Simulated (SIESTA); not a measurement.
IrRu under changes of volume

One of the cells (14.202 Å³/atom); the others are scaled copies at fixed shape and fractional positions:

```
CELL_PARAMETERS angstrom
2.74296 0.00000 0.00000
-1.37148 2.37547 0.00000
0.00000 0.00000 4.35938
ATOMIC_POSITIONS crystal
Ir 0.00000 0.00000 0.50000
Ru 0.66667 0.33333 0.00000
```

The cell comes from a database or a generator and needn't be the stable form of this composition.

```yaml
Program: SIESTA 5.4.2
Functional: PBE
Potentials_or_basis: PseudoDojo 0.4 standard (PBE files)
Basis: DZP (energy shift 0.003 Ry; two zetas on semicore shells)
Grid_cutoff: 800 Ry
Energy_shift: 0.003 Ry
k_mesh: 11 × 11 × 6
Occupations: fermi-dirac, width 0.05 eV
Spin: no spin polarisation
```

```tsv
volume (Å³/atom)	energy over the lowest point (meV/atom)	pressure (GPa)
13.089	120.60	36.0
13.367	?	?
13.645	30.60	16.8
14.202	0.00	1.7
14.481	2.93	-4.7
14.759	16.14	-10.3
```

Question: What does the run at 13.367 Å³/atom give?

Answer: Energy over the lowest point 67.33 meV/atom; pressure 25.7 GPa.

Worked out: A Birch-Murnaghan fit of order 3 (a polynomial in V^(-2/3)) to the other rows has its minimum at 14.27 Å³/atom with B0 = V·E''(V) = 333 GPa and B' = 5.2 at fixed shape and positions, which overstates the stiffness. It gives 67.24 meV/atom at 13.367 Å³/atom, against the run's 67.33, and -dE/dV = 25.7 GPa, against 25.7.

Energies are extrapolated to zero smearing.

Caveats: short orbitals over semicore shells can move pressures by several GPa; the basis of atomic orbitals isn't converged, which shifts pressures, moduli and gaps.

Time and hardware: 6 timed runs behind this (PBE single point; inputs of 2 atoms) took 1.9 to 2.2 min of wall time each (median 2.1 min), on one thread of Intel Xeon Platinum 8375C (Ice Lake). Launch command of the longest: `siesta IrRu.fdf > IrRu.out 2>&1`. The hosts were shared with other jobs.
